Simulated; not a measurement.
**CH₃F₂In: one molecule under many settings**

Aim: run CH₃F₂In under a spread of inputs, and see what each costs and gives.

Program: an electronic-structure code, Gaussian basis. Level of theory: the settings change from run to run. These are calculated values, not measurements.

1 further run of the same task is left out (for a known fault of the program).

## (1) The relaxed structure

An earlier PBE0-D4 in a triple-zeta def2 set relaxation fixed the geometry. In takes a core potential in def2 sets; no spin-orbit term is included.

7 atoms, charge 0, spin multiplicity 1.

Atoms are counted from 1 here; the program's logs count them from 0.

Bond lengths: F1–C2 1.385 Å, C2–In3 2.161 Å, C2–H5 1.093 Å, C2–H6 1.093 Å, In3–F4 1.969 Å, In3–H7 1.701 Å. Angles: F1–C2–In3 112.2°, F1–C2–H5 108.8°, F1–C2–H6 108.7°, In3–C2–H5 109.4°, In3–C2–H6 109.5°, H5–C2–H6 108.1°, C2–In3–F4 105.7°, C2–In3–H7 142.6°, F4–In3–H7 111.8°.

## (2) RPBE/def2-SVPD

Set apart from the defaults: charge -1, multiplicity 2, D4 dispersion, the search for lower states set to full.

Input file in.yaml:

```yaml
crystal:
  periodic: [false, false, false]
  atoms:
    - {symbol: F, position_ang: [0.649554, 1.769684, 0.838667]}
    - {symbol: C, position_ang: [-0.295969, 0.794148, 0.568247]}
    - {symbol: In, position_ang: [0.506063, -0.807877, -0.640652]}
    - {symbol: F, position_ang: [-0.987767, -2.058833, -0.925121]}
    - {symbol: H, position_ang: [-1.138760, 1.256245, 0.046964]}
    - {symbol: H, position_ang: [-0.662576, 0.388065, 1.514993]}
    - {symbol: H, position_ang: [1.929445, -1.341421, -1.403108]}
basis:
  gaussian: {orbitals: def2-SVPD}
total_charge: -1
magnetization: {spin_polarized: true, initial_magnetization: 1}
hamiltonian: {xc: {name: RPBE}, dispersion: d4}
scf: {lower_state_search: full}
```

On the command line:

```console
$ dft run in.yaml --threads 2 --pin off --events-out ev --progress --plain --max-ram 4352MiB
```

The program printed:

```text
Functional definition: RPBE
  name "RPBE"
  cite "Hammer, Hansen & Nørskov, Phys. Rev. B 59, 7413 (1999) doi:10.1103/PhysRevB.59.7413"
  cite "Perdew, Burke & Ernzerhof, Phys. Rev. Lett. 77, 3865 (1996) doi:10.1103/PhysRevLett.77.3865"
  parameter kappa = 0.804
  parameter beta = 0.06672455060314922
  exchange = rpbe_x(kappa = kappa, mu = beta*pi^2/3)
  correlation = pbe_c(beta = beta)
1084 factors; their error is unknown
mean field evaluation 1: about -11686.9840 eV, gradient 2.7e1 eV
mean field evaluation 2: about -11683.2776 eV, gradient 4.3e1 eV
mean field evaluation 4: about -11690.1033 eV, gradient 1.9e0 eV
mean field evaluation 8: about -11690.0864 eV, gradient 1.2e-1 eV
mean field evaluation 16: about -11690.0865 eV, gradient 7.5e-5 eV
mean field evaluation 32: about -11689.7755 eV, gradient 5.4e0 eV
mean field evaluation 64: about -11690.0865 eV, gradient 9.4e-2 eV
mean field -11690.08650086 eV, -429.6027550812 hartree, gradient 1.4e-5 eV, S^2 0.753447; 8 other end points of the search recorded, 0 dependent functions left out
reference -11690.08654843 eV, -429.6027568296 hartree; 25, 24 occupied and 97, 98 virtual orbitals, 1084 factors
Total energy: -11690.52456402 eV, -429.6188536055 hartree
```

Run time: 8.5 s. Hardware: 2 threads of Arm Neoverse V2, shared host; peak memory 0.29 GiB.

⟨S²⟩ 0.753.

## (3) B2PLYP/x2c-TZVPPall

Options: high accuracy, the search for lower states set to full.

in.yaml, as its differences from that of step 2:

```diff
@@ -11,6 +11,6 @@
 basis:
-  gaussian: {orbitals: def2-SVPD}
-total_charge: -1
-magnetization: {spin_polarized: true, initial_magnetization: 1}
-hamiltonian: {xc: {name: RPBE}, dispersion: d4}
+  gaussian: {orbitals: x2c-TZVPPall}
+hamiltonian: {xc: {name: B2PLYP}}
+accuracy: high
 scf: {lower_state_search: full}
+output: {forces: true}
```

Same command.

The program printed, cut to the lines that bear on the results:

```text
Functional definition: B2PLYP
  name "B2PLYP"
  cite "Grimme, J. Chem. Phys. 124, 034108 (2006) doi:10.1063/1.2148954"
  cite "Becke, Phys. Rev. A 38, 3098 (1988) doi:10.1103/PhysRevA.38.3098"
  cite "Lee, Yang & Parr, Phys. Rev. B 37, 785 (1988) doi:10.1103/PhysRevB.37.785"
[...]
3438 factors; integrals over basis functions are off by at most 2.5e-8 eV
[...]
mean field -166530.57058296 eV, -6119.8855904489 hartree, gradient 4.1e-8 eV, S^2 0.000000; 0 other end points of the search recorded, 0 dependent functions left out
21 core orbitals not correlated: weight in the atoms' cores, before any rotation towards them, 1.000 or more for the frozen orbitals, at most 0.000 for the correlated occupied ones
reference -166530.57060856 eV, -6119.8855913897 hartree; 17, 17 occupied and 157, 157 virtual orbitals, 3438 factors
second order -31.95231793 eV of doubles, -0.00000000 eV of singles
[...]
Total energy: -166539.19773440 eV, -6120.2026324166 hartree
Relativity: scalar
Atom 0 at     0.649554     1.769684     0.838667 Å, force     0.261690     0.264755     0.072275 eV/Å
Atom 1 at    -0.295969     0.794148     0.568247 Å, force    -0.443257    -0.180092     0.037120 eV/Å
Atom 2 at     0.506063    -0.807877    -0.640652 Å, force     0.197089     0.013655    -0.053537 eV/Å
Atom 3 at    -0.987767    -2.058833    -0.925121 Å, force    -0.128292    -0.112900    -0.026998 eV/Å
Atom 4 at    -1.138760     1.256245     0.046964 Å, force     0.104457    -0.058707     0.072993 eV/Å
Atom 5 at    -0.662576     0.388065     1.514993 Å, force     0.040731     0.056111    -0.121996 eV/Å
Atom 6 at     1.929445    -1.341421    -1.403108 Å, force    -0.032417     0.017177     0.020143 eV/Å
Dipole moment:     0.248170     0.239838     0.071240 e Å
```

It took 55 s on 2 threads of Arm Neoverse V2, shared host; peak memory 1.2 GiB.

Largest force 0.480 eV/Å, dipole 1.69 D.

## (4) HF/def2-mTZVPP

Options: coordinates scaled by 0.92, density fitting with def2-universal-jkfit, relativity set to scalar.

Input file in.yaml:

```yaml
crystal:
  periodic: [false, false, false]
  atoms:
    - {symbol: F, position_ang: [0.597589, 1.628109, 0.771574]}
    - {symbol: C, position_ang: [-0.272292, 0.730616, 0.522787]}
    - {symbol: In, position_ang: [0.465578, -0.743247, -0.589400]}
    - {symbol: F, position_ang: [-0.908745, -1.894126, -0.851112]}
    - {symbol: H, position_ang: [-1.047660, 1.155745, 0.043207]}
    - {symbol: H, position_ang: [-0.609570, 0.357019, 1.393794]}
    - {symbol: H, position_ang: [1.775090, -1.234107, -1.290859]}
basis:
  gaussian: {orbitals: def2-mTZVPP, fitting: {mean_field: def2-universal-jkfit}}
hamiltonian: {xc: {name: HF}, pseudopotentials: {relativity: scalar}}
output: {forces: true}
```

The command is unchanged.

The program printed, cut to the lines that bear on the results:

```text
Functional definition: HF
  name "HF"
  cite "Fock, Z. Phys. 61, 126 (1930) doi:10.1007/BF01340294"
  parent pbe
[...]
501 factors; integrals over basis functions are off by at most 1.6e0 eV
[...]
mean field -11644.16871677 eV, -427.9153076404 hartree, gradient 1.2e-5 eV, S^2 0.000000; 0 other end points of the search recorded, 0 dependent functions left out
[...]
reference -11644.16871677 eV, -427.9153076404 hartree; 24, 24 occupied and 94, 94 virtual orbitals, 501 factors
Total energy: -11644.16871677 eV, -427.9153076404 hartree
Relativity: scalar
Atom 0 at     0.597589     1.628109     0.771574 Å, force     4.216156     4.588111     1.347527 eV/Å
Atom 1 at    -0.272292     0.730616     0.522787 Å, force    -0.925073    -1.358938    -0.499179 eV/Å
Atom 2 at     0.465578    -0.743247    -0.589400 Å, force     2.906763     0.974227    -0.318850 eV/Å
Atom 3 at    -0.908745    -1.894126    -0.851112 Å, force    -3.986554    -3.405875    -0.798394 eV/Å
Atom 4 at    -1.047660     1.155745     0.043207 Å, force    -3.043884     1.385779    -1.578875 eV/Å
Atom 5 at    -0.609570     0.357019     1.393794 Å, force    -1.535646    -1.365860     3.074693 eV/Å
Atom 6 at     1.775090    -1.234107    -1.290859 Å, force     2.368238    -0.817444    -1.226922 eV/Å
Dipole moment:     0.214709     0.215255     0.066382 e Å
```

Wall time 0.55 s (2 threads of Arm Neoverse V2, shared host).

Largest force 6.375 eV/Å, dipole 1.49 D.

## (5) PBE0/STO-3G

Set apart from the defaults: multiplicity 3, restricted open-shell orbitals, atoms shaken by 0.03 Å, the search for lower states set to light.

Input file in.yaml:

```yaml
crystal:
  periodic: [false, false, false]
  atoms:
    - {symbol: F, position_ang: [0.625802, 1.718991, 0.815455]}
    - {symbol: C, position_ang: [-0.270948, 0.859505, 0.562988]}
    - {symbol: In, position_ang: [0.550123, -0.827336, -0.654079]}
    - {symbol: F, position_ang: [-1.007307, -2.082034, -0.890422]}
    - {symbol: H, position_ang: [-1.192224, 1.272413, 0.063012]}
    - {symbol: H, position_ang: [-0.662309, 0.358398, 1.509726]}
    - {symbol: H, position_ang: [1.971336, -1.410393, -1.394575]}
basis:
  gaussian: {orbitals: STO-3G}
magnetization: {spin_polarized: false, initial_magnetization: 2}
hamiltonian: {xc: {name: PBE0}}
scf: {lower_state_search: light}
```

The command is unchanged.

The program printed, cut to the lines that bear on the results:

```text
Functional definition: PBE0
  name "PBE0"
  cite "Adamo & Barone, J. Chem. Phys. 110, 6158 (1999) doi:10.1063/1.478522"
  cite "Perdew, Burke & Ernzerhof, Phys. Rev. Lett. 77, 3865 (1996) doi:10.1103/PhysRevLett.77.3865"
  parent pbe
[...]
625 factors; integrals over basis functions are off by at most 4.8e-5 eV
[...]
mean field -161102.74549422 eV, -5920.4166975496 hartree, gradient 1.9e-5 eV, S^2 2.000000; 4 other end points of the search recorded, 0 dependent functions left out
reference -161102.74550883 eV, -5920.4166980866 hartree; 39, 37 occupied and 6, 8 virtual orbitals, 625 factors
Total energy: -161102.74550883 eV, -5920.4166980866 hartree
```

Wall time 2.1 s (2 threads of Arm Neoverse V2, shared host).

## (6) PBE0-DH/def2-mTZVPP

Set apart from the defaults: charge +1, multiplicity 2.

Input file in.yaml:

```yaml
crystal:
  periodic: [false, false, false]
  atoms:
    - {symbol: F, position_ang: [0.649554, 1.769684, 0.838667]}
    - {symbol: C, position_ang: [-0.295969, 0.794148, 0.568247]}
    - {symbol: In, position_ang: [0.506063, -0.807877, -0.640652]}
    - {symbol: F, position_ang: [-0.987767, -2.058833, -0.925121]}
    - {symbol: H, position_ang: [-1.138760, 1.256245, 0.046964]}
    - {symbol: H, position_ang: [-0.662576, 0.388065, 1.514993]}
    - {symbol: H, position_ang: [1.929445, -1.341421, -1.403108]}
basis:
  gaussian: {orbitals: def2-mTZVPP}
total_charge: 1
magnetization: {spin_polarized: true, initial_magnetization: 1}
hamiltonian: {xc: {name: PBE0-DH}}
```

The command is unchanged.

The program printed, cut to the lines that bear on the results:

```text
Functional definition: PBE0-DH
  name "PBE0-DH"
  cite "Brémond & Adamo, J. Chem. Phys. 135, 024106 (2011) doi:10.1063/1.3604569"
  cite "Perdew, Burke & Ernzerhof, Phys. Rev. Lett. 77, 3865 (1996) doi:10.1103/PhysRevLett.77.3865"
[...]
1173 factors; integrals over basis functions are off by at most 1.2e-3 eV
[...]
mean field -11673.18257242 eV, -428.9815471690 hartree, gradient 3.0e-6 eV, S^2 0.769954; 2 other end points of the search recorded, 0 dependent functions left out
7 core orbitals not correlated: weight in the atoms' cores, before any rotation towards them, 1.000 or more for the frozen orbitals, at most 0.000 for the correlated occupied ones
reference -11673.18259259 eV, -428.9815479102 hartree; 17, 16 occupied and 94, 95 virtual orbitals, 1173 factors
second order -23.47907020 eV of doubles, -0.00000000 eV of singles
Total energy: -11676.11747636 eV, -429.0894028996 hartree
```

It took 7 s on 2 threads of Arm Neoverse V2, shared host; peak memory 0.48 GiB.

⟨S²⟩ 0.770.

## (7) PBE0/def2-SVP

Set apart from the defaults: multiplicity 3, restricted open-shell orbitals, atoms shaken by 0.03 Å, D4 dispersion.

Input file in.yaml:

```yaml
crystal:
  periodic: [false, false, false]
  atoms:
    - {symbol: F, position_ang: [0.605946, 1.778533, 0.810452]}
    - {symbol: C, position_ang: [-0.322828, 0.795399, 0.543616]}
    - {symbol: In, position_ang: [0.486238, -0.819418, -0.607487]}
    - {symbol: F, position_ang: [-0.994867, -2.075908, -0.937663]}
    - {symbol: H, position_ang: [-1.127510, 1.276565, 0.044770]}
    - {symbol: H, position_ang: [-0.671845, 0.437419, 1.497756]}
    - {symbol: H, position_ang: [1.911091, -1.319314, -1.342984]}
basis:
  gaussian: {orbitals: def2-SVP}
magnetization: {spin_polarized: false, initial_magnetization: 2}
hamiltonian: {xc: {name: PBE0}, dispersion: d4}
```

The command is unchanged.

The program printed, cut to the lines that bear on the results:

```text
Functional definition: PBE0
  name "PBE0"
  cite "Adamo & Barone, J. Chem. Phys. 110, 6158 (1999) doi:10.1063/1.478522"
  cite "Perdew, Burke & Ernzerhof, Phys. Rev. Lett. 77, 3865 (1996) doi:10.1103/PhysRevLett.77.3865"
  parent pbe
[...]
893 factors; integrals over basis functions are off by at most 1.3e-3 eV
[...]
mean field -11676.53000179 eV, -429.1045629293 hartree, gradient 8.4e-6 eV, S^2 2.000000; 6 other end points of the search recorded, 0 dependent functions left out
reference -11676.53003999 eV, -429.1045643333 hartree; 25, 23 occupied and 58, 60 virtual orbitals, 893 factors
Total energy: -11676.61583573 eV, -429.1077172685 hartree
```

Wall time 5.5 s (2 threads of Arm Neoverse V2, shared host).

## (8) B97M-V/def2-mTZVP

This run has high accuracy.

Input file in.yaml:

```yaml
crystal:
  periodic: [false, false, false]
  atoms:
    - {symbol: F, position_ang: [0.649554, 1.769684, 0.838667]}
    - {symbol: C, position_ang: [-0.295969, 0.794148, 0.568247]}
    - {symbol: In, position_ang: [0.506063, -0.807877, -0.640652]}
    - {symbol: F, position_ang: [-0.987767, -2.058833, -0.925121]}
    - {symbol: H, position_ang: [-1.138760, 1.256245, 0.046964]}
    - {symbol: H, position_ang: [-0.662576, 0.388065, 1.514993]}
    - {symbol: H, position_ang: [1.929445, -1.341421, -1.403108]}
basis:
  gaussian: {orbitals: def2-mTZVP}
hamiltonian: {xc: {name: B97M-V}}
accuracy: high
```

Launched as before.

The program printed, cut to the lines that bear on the results:

```text
Functional definition: B97M-V
  name "B97M-V"
  cite "Mardirossian & Head-Gordon, J. Chem. Phys. 142, 074111 (2015) doi:10.1063/1.4907719"
  cite "Becke, J. Chem. Phys. 107, 8554 (1997) doi:10.1063/1.475007"
  cite "Vydrov & Van Voorhis, J. Chem. Phys. 133, 244103 (2010) doi:10.1063/1.3521275"
  # Of w^i u^j: cxij and so on, Table III.
[...]
  gx(w, u) = cx00 + cx01*u + cx02*u^2 + (cx10 + cx11*u)*w
  gss(w, u) = css00 + css02*u^2 + css10*w + (css32*w^3 + css42*w^4)*u^2
  gos(w, u) = cos00 + cos01*u + cos03*u^3 + cos10*w + cos32*w^3*u^2
[...]
      + integral(e_c_pw_mod_opposite_spin*gos(b97_w_opposite, b97_u_opposite)) + vv10(b, c)
2140 factors; integrals over basis functions are off by at most 2.1e-8 eV
[...]
mean field -11694.09526344 eV, -429.7500743889 hartree, gradient 2.9e-8 eV, S^2 0.000000; 0 other end points of the search recorded, 0 dependent functions left out
reference -11694.09527314 eV, -429.7500747453 hartree; 24, 24 occupied and 78, 78 virtual orbitals, 2140 factors
Total energy: -11694.09527314 eV, -429.7500747453 hartree
```

Wall time 35 s (2 threads of Arm Neoverse V2, shared host); peak memory 0.55 GiB.

## (9) The runs in one table

| level | charge | multiplicity | geometry | functions | energy (eV) | time |
| --- | --- | --- | --- | --- | --- | --- |
| RPBE/def2-SVPD | -1 | 2 | relaxed | 122 | -11690.525 | 8.5 s |
| B2PLYP/x2c-TZVPPall | 0 | 1 | relaxed | 195 | -166539.198 | 55 s |
| HF/def2-mTZVPP | 0 | 1 | scaled | 118 | -11644.169 | 0.55 s |
| PBE0/STO-3G | 0 | 3 | shaken | 45 | -161102.746 | 2.1 s |
| PBE0-DH/def2-mTZVPP | 1 | 2 | relaxed | 118 | -11676.117 | 7 s |
| PBE0/def2-SVP | 0 | 3 | shaken | 83 | -11676.616 | 5.5 s |
| B97M-V/def2-mTZVP | 0 | 1 | relaxed | 102 | -11694.095 | 35 s |

## (10) What came out

| quantity | value |
| --- | --- |
| runs | 7 |
| quickest | HF/def2-mTZVPP, 0.55 s |
| slowest | B2PLYP/x2c-TZVPPall, 55 s |
| spread of total energies, same state and geometry | 154845.1 eV |

In words: B2PLYP/x2c-TZVPPall took 99 times as long as HF/def2-mTZVPP. The jobs differ in tasks and options as well as level. Total energies at one charge and spin differ by 154845 eV between levels, so only differences within one level mean anything. Some of these runs are scalar-relativistic and others not, which shifts the totals of all-electron atoms past neon by eV; core potentials, where a basis has them, take the core out of the total altogether. At the PBE0-D4/def2-TZVP geometry and in the same state, runs without warnings or point charges leave forces up to 0.48 eV/Å (B2PLYP/x2c-TZVPPall), against 6.4 eV/Å where the atoms were moved.
